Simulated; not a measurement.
# H3 (doublet): correlated methods under varied settings at distance H1–H2 along a hydrogen transfer = 0.777 Å

What do other methods and options give for H3 (doublet) at this geometry, and how long do they take?

Computed with an electronic-structure code, Gaussian basis. Level: the settings change from run to run.

11 further runs of the same task are left out: 3 that didn't finish, 8 set aside as unsound or not needed.

**1. The system**

The geometry derives from fragments relaxed apart (PBE0/def2-TZVP) and kept rigid, so it is no stationary point. A hydrogen atom is moved between rigid fragments.

3 atoms, charge 0, spin multiplicity 2.

Atoms are counted from 1 here; the program's logs count them from 0.

Bond lengths: H1–H2 0.777 Å.

As a file:

```xyz
3

H     0.0000    0.0000   -0.8297
H     0.0000    0.0000   -0.0527
H     0.0000    0.0000    0.8823
```

**2. MP2 on ROHF/def2-TZVP**

Contents of in.yaml:

```yaml
crystal:
  periodic: [false, false, false]
  atoms:
    - {symbol: H, position_ang: [0.000000, 0.000000, -0.829667]}
    - {symbol: H, position_ang: [0.000000, 0.000000, -0.052667]}
    - {symbol: H, position_ang: [0.000000, 0.000000, 0.882333]}
basis:
  gaussian: {orbitals: def2-TZVP, fitting: {mean_field: def2-universal-jkfit}}
magnetization: {spin_polarized: false, initial_magnetization: 1}
correlation: {method: mp2, electrons: outside_noble_gas}
output: {forces: true}
```

On the command line:

```
$ dft run in.yaml --threads 1 --pin off --events-out ev --progress --plain --max-ram 2393MiB
```

Output:

```text
Functional definition: HF
  name "HF"
  cite "Fock, Z. Phys. 61, 126 (1930) doi:10.1007/BF01340294"
  parent pbe
  exchange = exact_x
  correlation = 0
54 factors; integrals over basis functions are off by at most 6.0e-1 eV
mean field evaluation 1: about -43.0741 eV, gradient 5.8e0 eV
mean field evaluation 2: about -43.3019 eV, gradient 1.3e0 eV
mean field evaluation 4: about -43.3377 eV, gradient 3.1e-1 eV
mean field -43.34119598 eV, -1.5927595746 hartree, gradient 7.8e-6 eV, S^2 0.750000; 0 other end points of the search recorded, 0 dependent functions left out
mean field evaluation 8: about -43.1352 eV, gradient 5.8e0 eV
reference -43.34119598 eV, -1.5927595746 hartree; 2, 1 occupied and 16, 17 virtual orbitals, 54 factors
second order -1.01630818 eV of doubles, -0.10308982 eV of singles
the calculation of the forces begins
Total energy: -44.46059397 eV, -1.6338966921 hartree
Atom 0 at     0.000000     0.000000    -0.829667 Å, force     0.000000     0.000000    -1.929212 eV/Å
Atom 1 at     0.000000     0.000000    -0.052667 Å, force    -0.000000    -0.000000     0.683410 eV/Å
Atom 2 at     0.000000     0.000000     0.882333 Å, force    -0.000000    -0.000000     1.245802 eV/Å
Dipole moment:     0.000000    -0.000000    -0.033550 e Å
```

Wall time 0.09 s (1 thread of Arm Neoverse V1, shared host).

**3. MP2 on ROHF/6-31++G****

Contents of in.yaml:

```yaml
crystal:
  periodic: [false, false, false]
  atoms:
    - {symbol: H, position_ang: [0.000000, 0.000000, -0.829667]}
    - {symbol: H, position_ang: [0.000000, 0.000000, -0.052667]}
    - {symbol: H, position_ang: [0.000000, 0.000000, 0.882333]}
basis:
  gaussian: {orbitals: "6-31++G**"}
magnetization: {spin_polarized: false, initial_magnetization: 1}
correlation: {method: mp2, electrons: all}
```

The command is unchanged.

Output:

```text
Functional definition: HF
  name "HF"
  cite "Fock, Z. Phys. 61, 126 (1930) doi:10.1007/BF01340294"
  parent pbe
  exchange = exact_x
  correlation = 0
169 factors; integrals over basis functions are off by at most 1.4e-3 eV
mean field evaluation 1: about -43.0071 eV, gradient 5.7e0 eV
mean field evaluation 2: about -43.0061 eV, gradient 5.7e0 eV
mean field evaluation 4: about -43.2709 eV, gradient 6.0e-1 eV
mean field evaluation 8: about -43.2841 eV, gradient 1.3e-2 eV
mean field -43.28412328 eV, -1.5906621915 hartree, gradient 4.1e-6 eV, S^2 0.750000; 0 other end points of the search recorded, 0 dependent functions left out
mean field evaluation 16: about -43.4789 eV, gradient 1.4e-1 eV
reference -43.28412328 eV, -1.5906621915 hartree; 2, 1 occupied and 16, 17 virtual orbitals, 169 factors
second order -0.96061293 eV of doubles, -0.10069380 eV of singles
Total energy: -44.34543001 eV, -1.6296644943 hartree
```

Run time: 0.06 s. Hardware: 1 thread of Arm Neoverse V1, shared host.

**4. CCSDT(Q) on UHF/STO-3G**

Contents of in.yaml:

```yaml
crystal:
  periodic: [false, false, false]
  atoms:
    - {symbol: H, position_ang: [0.000000, 0.000000, -0.829667]}
    - {symbol: H, position_ang: [0.000000, 0.000000, -0.052667]}
    - {symbol: H, position_ang: [0.000000, 0.000000, 0.882333]}
basis:
  gaussian: {orbitals: STO-3G}
magnetization: {spin_polarized: true, initial_magnetization: 1}
correlation: {method: ccsdt_q, electrons: all}
scf: {lower_state_search: off}
output: {forces: true}
```

The command is unchanged.

Output, cut to the lines that bear on the results:

```text
Functional definition: HF
  name "HF"
  cite "Fock, Z. Phys. 61, 126 (1930) doi:10.1007/BF01340294"
  parent pbe
[...]
30 factors; integrals over basis functions are off by at most 1.5e-8 eV
[...]
mean field -42.03588926 eV, -1.5447904374 hartree, gradient 8.0e-7 eV, S^2 0.772242; 0 other end points of the search recorded, 0 dependent functions left out
reference -42.03588926 eV, -1.5447904374 hartree; 2, 1 occupied and 1, 2 virtual orbitals, 30 factors
second order -0.30447695 eV of doubles, -0.00000000 eV of singles
cycle   1  -0.43442385 eV  change   -1.3e-1 eV  update   3.1e-2
[...]
cycle  10  -0.55441464 eV  change   -9.7e-8 eV  update   9.7e-9
perturbative correction 0.00000000 eV, 0.0000000000 hartree
[...]
Total energy: -42.59030390 eV, -1.5651647996 hartree
Atom 0 at     0.000000     0.000000    -0.829667 Å, force    -0.000000    -0.000000    -2.638931 eV/Å
Atom 1 at     0.000000     0.000000    -0.052667 Å, force    -0.000000    -0.000000     0.160926 eV/Å
Atom 2 at     0.000000     0.000000     0.882333 Å, force    -0.000000    -0.000000     2.478005 eV/Å
Dipole moment:     0.000000     0.000000     0.014310 e Å
Checks for a lower state left out: starts, cluster_reference, orbital_swaps, neighbouring_geometries, increment
```

Wall time 0.84 s (1 thread of Arm Neoverse V1, shared host).

From the report: ⟨S²⟩ of the determinant 0.772 (pure doublet: 0.75); correlation -0.5544 eV; T1 0.010; largest double amplitude 0.11.

**5. CCSD on ROHF/6-31G**

Contents of in.yaml:

```yaml
crystal:
  periodic: [false, false, false]
  atoms:
    - {symbol: H, position_ang: [0.000000, 0.000000, -0.829667]}
    - {symbol: H, position_ang: [0.000000, 0.000000, -0.052667]}
    - {symbol: H, position_ang: [0.000000, 0.000000, 0.882333]}
basis:
  gaussian: {orbitals: 6-31G, point_charges: [{charge: -1.00, position_ang: [3.070, 0.052, 0.715]}]}
magnetization: {spin_polarized: false, initial_magnetization: 1}
correlation: {method: ccsd, electrons: outside_noble_gas}
```

The command is unchanged.

Output, cut to the lines that bear on the results:

```text
Functional definition: HF
  name "HF"
  cite "Fock, Z. Phys. 61, 126 (1930) doi:10.1007/BF01340294"
  parent pbe
[...]
96 factors; integrals over basis functions are off by at most 1.2e-3 eV
[...]
mean field -43.14539826 eV, -1.5855641410 hartree, gradient 1.4e-6 eV, S^2 0.750000; 1 other end points of the search recorded, 0 dependent functions left out
[...]
reference -43.14539826 eV, -1.5855641410 hartree; 2, 1 occupied and 4, 5 virtual orbitals, 96 factors
second order -0.59055291 eV of doubles, -0.10218939 eV of singles
cycle   1  -0.88086751 eV  change   -1.8e-1 eV  update   3.4e-2
[...]
cycle   9  -0.97775257 eV  change    8.2e-7 eV  update   4.7e-7
Total energy: -44.12315083 eV, -1.6214958854 hartree
```

It took 0.09 s on 1 thread of Arm Neoverse V1, shared host.

From the report: correlation -0.9778 eV; T1 0.035; largest double amplitude 0.08.

**6. The runs in one table**

```csv
level,correlated,functions,energy (eV),time
MP2 on ROHF/def2-TZVP,outside noble gas,18,-44.4606,0.09 s
MP2 on ROHF/6-31++G**,all,18,-44.3454,0.06 s
CCSDT(Q) on UHF/STO-3G,all,3,-42.5903,0.84 s
CCSD on ROHF/6-31G (beside a point charge),outside noble gas,6,-44.1232,0.09 s
```

**7. Results**

| quantity | value |
| --- | --- |
| runs | 4 |
| quickest | MP2 on ROHF/6-31++G**, 0.06 s |
| slowest | CCSDT(Q) on UHF/STO-3G, 0.84 s |

What this shows: Total energies in different bases, with other cores or another treatment of relativity can't be set against each other. CCSDT(Q) on UHF/STO-3G took 14 times as long as MP2 on ROHF/6-31++G**; the jobs differ in more than the method.
